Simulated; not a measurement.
# LiPd: stress in a strained cell

Aim: deform LiPd (equal xx and yy strain of -1 %) and compute stress, forces and field gradients with LAPW, PAW and all-electron datasets made for the crystal.

Program: an electronic-structure code. Level of theory: DFT PBEsol, scalar-relativistic. These are calculated values, not measurements.

**1. The starting structure**

Symmetry: P-6m2, No. 187, hexagonal system. The conventional cell has a = 2.767 Å, b = 2.767 Å, c = 4.149 Å, α = 90.00°, β = 90.00°, γ = 120.00°. Li (site symmetry -6m2) has 6 Pd at 2.62 Å and 6 Li at 2.77 Å as nearest neighbours. Pd (site symmetry -6m2) is surrounded by 6 Li at 2.62 Å and 6 Pd at 2.77 Å.

As a file:

```cif
data_structure
_symmetry_space_group_name_H-M 'P 1'
_symmetry_Int_Tables_number 1
_cell_length_a 2.7670
_cell_length_b 2.7670
_cell_length_c 4.1490
_cell_angle_alpha 90.000
_cell_angle_beta 90.000
_cell_angle_gamma 120.000
_cell_volume 27.51
loop_
_atom_site_label
_atom_site_type_symbol
_atom_site_fract_x
_atom_site_fract_y
_atom_site_fract_z
_atom_site_occupancy
Li1 Li 0.66667 0.33333 0.00000 1
Pd1 Pd 0.00000 0.00000 0.50000 1
```

Atoms are numbered in the order of the input: Li1, Pd2.

**2. The deformed structure**

Space group P-6m2 before, P-6m2 after.

**3. Full-potential LAPW**

Contents of input.yaml:

```yaml
crystal:
  lattice:
    - [2.7393290173, 0.0, 0.0]
    - [-1.3696645087, 2.3723285184, 0.0]
    - [0.0, 0.0, 4.149]
  atoms:
    - { symbol: Li, position: [0.6666666667, 0.3333333333, 0.0] }
    - { symbol: Pd, position: [0.0, 0.0, 0.5] }
kpoints:
  mp_grid: { grid: [14, 14, 8] }
  band_path:
    path:
      - [0.0, 0.0, 0.0]
      - [0.5, 0.0, 0.0]
      - [0.3333333333, 0.3333333333, 0.0]
      - [0.0, 0.0, 0.0]
      - [0.0, 0.0, 0.5]
      - [0.5, 0.0, 0.5]
      - [0.3333333333, 0.3333333333, 0.5]
      - [0.0, 0.0, 0.5]
      - [0.5, 0.0, 0.5]
    npoints: 5
scf:
  occupations: { method: fermi_dirac, width: 0.05 }
hamiltonian:
  xc: pbesol
  pseudopotentials: { kind: all_electron, lapw: { basis_error: 0.00025 } }
output:
  forces: true
  stress: true
  eigenvalues: true
```

The run is started by

```console
$ dft run input.yaml --threads 1 --pin off --max-ram 3072MiB --backend cpu --events-out ev --progress --plain --runs-dir out
```

Output:

```text
LAPW: plane waves up to 9.008 Å⁻¹, error target 2.5e-4 eV per atom; small_component_spin mean_spin; Li in spheres of 1.239 Å, 3 of its electrons in bands, Dirac shells []; Pd in spheres of 1.370 Å, 28 of its electrons in bands, Dirac shells []
Engine: dft
Pseudopotentials: kind: all_electron
Pseudopotential: Li, LAPW, valence charge 3, Koelling and Harmon's equation, gaussian nucleus
Pseudopotential: Pd, LAPW, valence charge 28, Koelling and Harmon's equation, gaussian nucleus
Functional definition: PBEsol
  exchange = pbesol_x
  correlation = pbesol_c
Crystal: 2 atoms, lattice volume = 26.963 Å³
Basis set: ecut = 309.1832481880811 eV, 311 PW (Γ), exchange–correlation at level 2
Bands: 20, of which v1, the nominal top of the filled ones, is band 16 counted from 1 (15 counted from 0)
Symmetry: 12 space group operations
Space group: P-6m2 (ITA 187), of the structure as read, at distance tolerance 3.0e-5 Å
k-points: 120 of 1568 (time reversal used)
Non-local potential: Li, projectors of the file, none
Non-local potential: Pd, projectors of the file, none
Initial density: superposition of atomic densities (chi_scale 0.1, normalization cell, long waves kept (reshape's long-wave potential 0.00 eV rms))
Initial wavefunctions: plane waves of lowest kinetic energy (no species holds an atomic orbital)
Functional: x = pbesol(κ = 0.804, μ = 0.12345679012345678), c = pbesol(β = 0.046)
iter 1 solved again at ethr=1.80e-2 eV; its pass at ethr=1.00e-1 eV (dr2=5.56e0 eV) is discarded
SCF iter   1: F=—  HF=-137447.247541 eV  |F-HF|=—  |Δ(HF+E_count)|=         —  Δρ=9.42e-2  dr2=5.57e0  ethr=1.80e-2  ⟨swp⟩=2.0  Hψ=15291  notcnv=0
preconditioner: auto → none  [metal: Δε(μ)=0.072 eV  Ē_g=9.104 eV  σ=0.050 eV  W_gap=0.34  n_scr=8 (ndim 8)  ℏωp=23.7 eV  f_vac=0.000  D(μ)=0.58/eV (n_scr^D=2)  sad-step TF]
SCF iter   2: F=—  HF=-137446.835259 eV  |F-HF|=—  |Δ(HF+E_count)|=   4.12e-1  Δρ=4.06e-2  dr2=8.26e-1  ethr=1.80e-2  ⟨swp⟩=3.0  Hψ=6750  notcnv=0
iter 3 solved again at ethr=2.46e-4 eV; its pass at ethr=2.67e-3 eV (dr2=7.63e-2 eV) is discarded
SCF iter   3: F=—  HF=-137444.365754 eV  |F-HF|=—  |Δ(HF+E_count)|=    2.47e0  Δρ=9.16e-3  dr2=7.63e-2  ethr=2.46e-4  ⟨swp⟩=2.0  Hψ=11808  notcnv=0
SCF iter   4: F=—  HF=-137444.308131 eV  |F-HF|=—  |Δ(HF+E_count)|=         —  Δρ=4.60e-3  dr2=6.31e-3  ethr=2.46e-4  ⟨swp⟩=2.2  Hψ=7114  notcnv=0
the basis was enlarged: its passes take 865.3 KiB over the memory plan, 1 of 1 planned eigensolver slots
SCF iter   5: F=—  HF=-137444.306083 eV  |F-HF|=—  |Δ(HF+E_count)|=   2.05e-3  Δρ=5.07e-4  dr2=7.79e-5  ethr=2.04e-5  ⟨swp⟩=2.0  Hψ=6697  notcnv=0
SCF iter   6: F=—  HF=-137444.305929 eV  |F-HF|=—  |Δ(HF+E_count)|=   1.54e-4  Δρ=1.38e-4  dr2=1.20e-5  ethr=2.51e-7  ⟨swp⟩=2.9  Hψ=6754  notcnv=0
SCF iter   7: F=—  HF=-137444.305926 eV  |F-HF|=—  |Δ(HF+E_count)|=   2.89e-6  Δρ=4.19e-5  dr2=1.03e-6  ethr=3.89e-8  ⟨swp⟩=2.0  Hψ=6569  notcnv=0
SCF iter   8: F=-137444.305926 eV  HF=-137444.305926 eV  |F-HF|=4.00e-8  |Δ(HF+E_count)|=   4.61e-7  Δρ=6.64e-6  dr2=3.78e-8  ethr=3.32e-9  ⟨swp⟩=2.0  Hψ=6569  notcnv=0
SCF 1 converged in 8 iterations: F = -137444.305926 eV  dr2 = 3.78e-8
NSCF: frozen V_eff on 41 k-points
SCF converged after 8 iterations
Free energy (F): -137444.305926 eV
Harris-Foulkes:  -137444.305926 eV  (|F-HF|=4.00e-8)
Internal energy: -137444.302421 eV  (E = F + TS)
E sigma→0 (E₀):  -137444.304174 eV
Entropy (-TS):   -0.003505 eV (-1.752 meV/atom)
Fermi energy:    12.914510 eV
--- Per-component energies (eV) ---
  E_band       = -3430.397915
  E_kinetic    = 143417.953512
  E_xc         = -3905.587337
  E_electrostatic = -276956.668597  (all electrons and nuclei)
  E_smearing   = -0.003505  (= −TS)
  E_closure    = 0.000000  (closes the sum)
  E_atoms      = -137437.080509  (free atoms, spherical and without spin; not in F)
  Σ components = -137444.305926   (vs F -137444.305926, Δ=0.00e0)
  Basis errors (estimates in eV, not in F): energy 4.0e-5 per atom: plane waves 2.8e-5 (1.5e-5 summed), levels above the bands 2.6e-103, relativity 3.4e-9, radial functions 1.2e-5, core shells 6.4e-8; eigenvalues (radial functions only) 5.6e-7; not estimated: angular momenta, meshes, grids; target (lapw.basis_error) 2.5e-4; muffin-tin radii Li 1.239 Å, Pd 1.370 Å
--- Forces (eV/Å), atoms counted from 1 ---
  atom   1  Li     0.00000000     0.00000000     0.00000000
  atom   2  Pd    -0.00000000    -0.00000000     0.00000000
  max |Σ_I F_I| component: 4.63e-18 eV/Å
--- Stress (GPa, compression-positive) ---
        0.166740      -0.000000       0.000000
        0.000000       0.166740       0.000000
        0.000000       0.000000      -0.003028
  P = ⅓ Tr σ = 0.1102 GPa (1.102 kbar)
--- Band table (eV; the first three rows and the last of 120) ---
  k-point 0: bands = ["-311.5292", "-311.5083", "-311.5083", "-311.5072", "-311.5072", "-71.1552", "-36.8888", "-36.7452", "-36.7452", "-32.0486", "6.8188", "8.9010", "10.2605", "10.2605", "11.8583", "11.8583", "13.9621", "20.5157", "29.7251", "29.7251"]
  k-point 1: bands = ["-311.5292", "-311.5083", "-311.5083", "-311.5072", "-311.5072", "-71.1552", "-36.8894", "-36.7452", "-36.7452", "-32.0479", "6.8734", "8.9705", "10.2624", "10.2624", "11.8512", "11.8512", "13.5127", "21.1490", "29.7362", "29.7362"]
  k-point 2: bands = ["-311.5292", "-311.5083", "-311.5083", "-311.5072", "-311.5072", "-71.1552", "-36.8909", "-36.7452", "-36.7452", "-32.0460", "7.0042", "9.2048", "10.2670", "10.2670", "11.8340", "11.8340", "12.5200", "22.6850", "29.7264", "29.7264"]
  k-point 119: bands = ["-311.5292", "-311.5083", "-311.5083", "-311.5072", "-311.5072", "-71.1113", "-37.0031", "-36.9529", "-36.8403", "-31.9979", "9.4373", "9.6843", "10.0105", "10.3972", "11.2436", "15.7873", "18.6222", "18.6274", "20.0138", "21.3723"]
```

Wall time 19 s (1 thread of Intel Xeon 6975P-C (Granite Rapids), shared host); peak memory 0.49 GiB.

In short: pressure 0.11 GPa; no gap.

**4. Frozen-core PAW**

Contents of input.yaml:

```yaml
crystal:
  lattice:
    - [2.7393290173, 0.0, 0.0]
    - [-1.3696645087, 2.3723285184, 0.0]
    - [0.0, 0.0, 4.149]
  atoms:
    - { symbol: Li, position: [0.6666666667, 0.3333333333, 0.0] }
    - { symbol: Pd, position: [0.0, 0.0, 0.5] }
kpoints:
  mp_grid: { grid: [14, 14, 8] }
scf:
  occupations: { method: fermi_dirac, width: 0.05 }
hamiltonian:
  xc: pbesol
  pseudopotentials: { kind: paw }
output:
  forces: true
  stress: true
  eigenvalues: true
  efg: { contact_densities: true }
  write_density: true
  write_potential: true
  elf: true
  volumetric_format: npy
```

The run is started by

```console
$ dft run input.yaml --threads 1 --pin off --max-ram 3072MiB --backend cpu --events-out ev --progress --plain --runs-dir out
```

Output:

```text
Pd: output.efg is read without spin–orbit coupling, which moves field gradients at and beside such atoms by some per cent and up to a factor of two; PAW files take it under magnetization.noncollinear and magnetization.spin_orbit
[... 1 set-up line as earlier in the session ...]
Pseudopotentials: kind: paw
Pseudopotential: Li, paw, valence charge 3, recommended cutoff 420 eV (normal)
Pseudopotential: Pd, paw, valence charge 18, recommended cutoff 420 eV (normal)
[... 3 set-up lines as earlier in the session ...]
Crystal: 2 atoms, lattice volume = 26.963 Å³
Basis set: ecut = 420 eV, 523 PW (Γ), exchange–correlation on 40×40×60 points (8 copies of the dense FFT grid, shifted against one another)
Bands: 15, of which v1, the nominal top of the filled ones, is band 11 counted from 1 (10 counted from 0)
[... 2 set-up lines as earlier in the session ...]
k-points: 120 of 1568 (time reversal used)
Non-local potential: Li, projectors of the file, l = 0: 3, l = 1: 2, l = 2: 1
Non-local potential: Pd, projectors of the file, l = 0: 2, l = 1: 2, l = 2: 2, l = 3: 1
PAW form: soft (Blöchl's): semilocal exchange-correlation on the pseudo side does not see the compensation charge
PAW frozen core: Pd, regenerated for the run's functional, and the local potential with it (the file was generated under x = pbe(κ = 0.804, μ = 0.2195149727645171), c = pbe(β = 0.06672455060314922))
PAW one-centre angular grid: Li, 110 points (default); XC on 64 Gauss nodes
PAW one-centre angular grid: Pd, 590 points (default); XC on 64 Gauss nodes
Initial density: superposition of atomic densities (neutral atoms: chi_scale 0, normalization atom), corrected by the library's trained network
Initial wavefunctions: pseudopotential atomic-orbital guess
[... 1 set-up line as earlier in the session ...]
SCF iter   1: F=—  HF=-7110.461826 eV  |F-HF|=—  |Δ(HF+E_count)|=         —  Δρ=7.96e-3  dr2=1.59e-2  ethr=1.77e-3  ⟨swp⟩=5.7  Hψ=9763  notcnv=0
preconditioner: auto → none  [metal: Δε(μ)=0.070 eV  Ē_g=10.428 eV  σ=0.050 eV  W_gap=0.32  n_scr=2 (ndim 8)  ℏωp=23.7 eV  f_vac=0.000  D(μ)=0.46/eV (n_scr^D=2)  sad-step TF]
SCF iter   2: F=—  HF=-7110.458794 eV  |F-HF|=—  |Δ(HF+E_count)|=   3.03e-3  Δρ=3.60e-3  dr2=3.29e-3  ethr=7.56e-5  ⟨swp⟩=1.2  Hψ=2790  notcnv=0  defer=4
SCF iter   3: F=—  HF=-7110.458066 eV  |F-HF|=—  |Δ(HF+E_count)|=   7.27e-4  Δρ=3.94e-4  dr2=4.15e-5  ethr=1.57e-5  ⟨swp⟩=2.2  Hψ=2516  notcnv=0  defer=4
SCF iter   4: F=—  HF=-7110.458071 eV  |F-HF|=—  |Δ(HF+E_count)|=   4.95e-6  Δρ=5.48e-5  dr2=4.21e-7  ethr=1.98e-7  ⟨swp⟩=2.2  Hψ=2381  notcnv=0  defer=4
iter 5 did not close the SCF: its close was put off for the readings that it lacked (scf_convergence_deferred on its scf_iter line)
SCF iter   5: F=-7110.458071 eV  HF=-7110.458071 eV  |F-HF|=2.09e-9  |Δ(HF+E_count)|=   7.23e-9  Δρ=5.39e-6  dr2=3.14e-9  ethr=2.01e-9  ⟨swp⟩=2.3  Hψ=2684  notcnv=0  defer=4
SCF iter   6: F=-7110.458071 eV  HF=-7110.458071 eV  |F-HF|=1.04e-10  |Δ(HF+E_count)|=   2.37e-9  Δρ=8.01e-7  dr2=1.26e-10  ethr=1.49e-11  ⟨swp⟩=4.7  Hψ=8802  notcnv=0
SCF 1 converged in 6 iterations: F = -7110.458071 eV  dr2 = 1.26e-10
SCF converged after 6 iterations
Free energy (F): -7110.458071 eV
Harris-Foulkes:  -7110.458071 eV  (|F-HF|=1.04e-10)
Internal energy: -7110.454573 eV  (E = F + TS)
E sigma→0 (E₀):  -7110.456322 eV
Entropy (-TS):   -0.003499 eV (-1.749 meV/atom)
Fermi energy:    12.076310 eV
--- Per-component energies (eV) ---
  E_band       = -332.896859
  E_kinetic    = 538.170435
  E_local      = -2710.128178  (includes V_loc(G=0)·N_el)
  E_nonlocal   = 185.714206
  E_hartree    = 1110.700821
  E_xc         = -178.981272
  E_vxc        = -225.834607  (∫ρ·V_xc dr)
  E_paw        = -3704.839370  (= ΣΔE_a)
  E_vpaw       = -342.221240  (= ΣTr[D̂ρ^β])
  E_aug_tail   = 0.000243  (compensation charges beyond the density's cutoff)
  E_ewald      = -2351.393982
  E_core_change = 0.302524  (= ΣΔE_core)
  E_smearing   = -0.003499  (= −TS)
  E_closure    = 0.000000  (closes the sum)
  Σ components = -7110.458071   (vs F -7110.458071, Δ=0.00e0)
--- Forces (eV/Å), atoms counted from 1 ---
  atom   1  Li     0.00000000    -0.00000000     0.00000000
  atom   2  Pd    -0.00000000     0.00000000     0.00000000
  max |Σ_I F_I| component: 6.94e-18 eV/Å
--- Stress (GPa, compression-positive) ---
        0.204629       0.000000       0.000000
       -0.000000       0.204629       0.000000
        0.000000       0.000000       0.019618
  P = ⅓ Tr σ = 0.1430 GPa (1.430 kbar)
--- PAW observables at the nuclei: V_zz in 10²¹ V/m², potentials from the cell's mean, atoms counted from 1 ---
  atom   1  Li V_zz =    -0.214835   η = 0.0000   by run symmetry: allowed
            electrostatic potential = -174.038946 V   contact ρ = 93.326786 e/Å³
  atom   2  Pd V_zz =   +10.030799   η = 0.0000   by run symmetry: allowed
            electrostatic potential = -7246.996894 V   contact ρ = 864364.908706 e/Å³
--- Band table (eV; the first three rows and the last of 120) ---
  k-point 0: bands = ["-72.0049", "-37.7339", "-37.5910", "-37.5910", "-32.8699", "5.9816", "8.0649", "9.4229", "9.4229", "11.0202", "11.0202", "13.1236", "19.6754", "28.8838", "28.8838"]
  k-point 1: bands = ["-72.0049", "-37.7345", "-37.5910", "-37.5910", "-32.8691", "6.0364", "8.1342", "9.4248", "9.4248", "11.0130", "11.0130", "12.6745", "20.3077", "28.8950", "28.8950"]
  k-point 2: bands = ["-72.0049", "-37.7360", "-37.5910", "-37.5910", "-32.8673", "6.1681", "8.3679", "9.4294", "9.4294", "10.9959", "10.9959", "11.6820", "21.8418", "28.8860", "28.8860"]
  k-point 119: bands = ["-71.9610", "-37.8485", "-37.7983", "-37.6854", "-32.8190", "8.6012", "8.8478", "9.1739", "9.5599", "10.4059", "14.9488", "17.7843", "17.7910", "19.1682", "20.5259"]
```

It took 3.1 s on 1 thread of Intel Xeon 6975P-C (Granite Rapids), shared host; peak memory 0.43 GiB.

Result: pressure 0.14 GPa; no gap; Vzz Li1 -0.21 (η = 0.00), Pd2 10.03 (η = 0.00) (10²¹ V/m²).

Density in a lattice plane of the grid's cell (edges 2.74 and 4.15 Å, at 0.333 of the third edge), which holds Li.

Values in e/Å³, 12 rows by 8 columns:
```
0.08 0.08 0.08 0.09 0.51 2.92 2.14 0.24
0.11 0.12 0.12 0.11 0.12 0.22 0.18 0.11
0.20 0.23 0.22 0.18 0.15 0.13 0.14 0.16
0.41 0.55 0.50 0.33 0.22 0.18 0.19 0.26
0.86 1.42 1.19 0.60 0.30 0.23 0.25 0.41
1.18 2.07 1.69 0.76 0.35 0.25 0.28 0.49
0.86 1.42 1.19 0.60 0.30 0.23 0.25 0.41
0.41 0.55 0.50 0.33 0.22 0.18 0.19 0.26
0.20 0.23 0.22 0.18 0.15 0.13 0.14 0.16
0.11 0.12 0.12 0.11 0.12 0.22 0.18 0.11
0.08 0.08 0.08 0.09 0.51 2.92 2.14 0.24
0.07 0.06 0.06 0.11 1.51 7.71 5.81 0.66
```
Columns run along the first of these edges and rows up along the second, over one cell in 8 and 12 even steps from the bottom left corner. Atoms in the plane (fractional): Li at (0.67, 0.00).

ELF in the same plane.

Ten even steps from ' ' (0.02) to '@' (0.98):
```
  ........      ==%%@@@@@@**..  
  ..::::::..      --****==::    
..::::::::::..                  
::::::::::::::....          ..::
::::::::::::::::::........::::::
::::::::::::::::::::::::::::::::
::::::::::::::::::::::::::::::::
::--------::::::::::::::::::::::
------==----::::::::::::::::::::
----====----::::::::::::::::::::
------==----::::::::::::::::::::
::--------::::::::::::::::::::::
::::::::::::::::::::::::::::::::
::::::::::::::::::::::::::::::::
::::::::::::::::::........::::::
::::::::::::::....          ..::
..::::::::::..                  
  ..::::::..      --****==::    
  ........      ==%%@@@@@@**..  
    ......    ..**@@@@@@@@##--  
```
Columns run along the first of these edges and rows up along the second, over one cell in 16 and 20 even steps from the bottom left corner. Atoms in the plane (fractional): Li at (0.67, 0.00).

Both are smooth fields of the valence electrons: close to the nuclei they are not physical.

(Continued in part 2 of 2.)
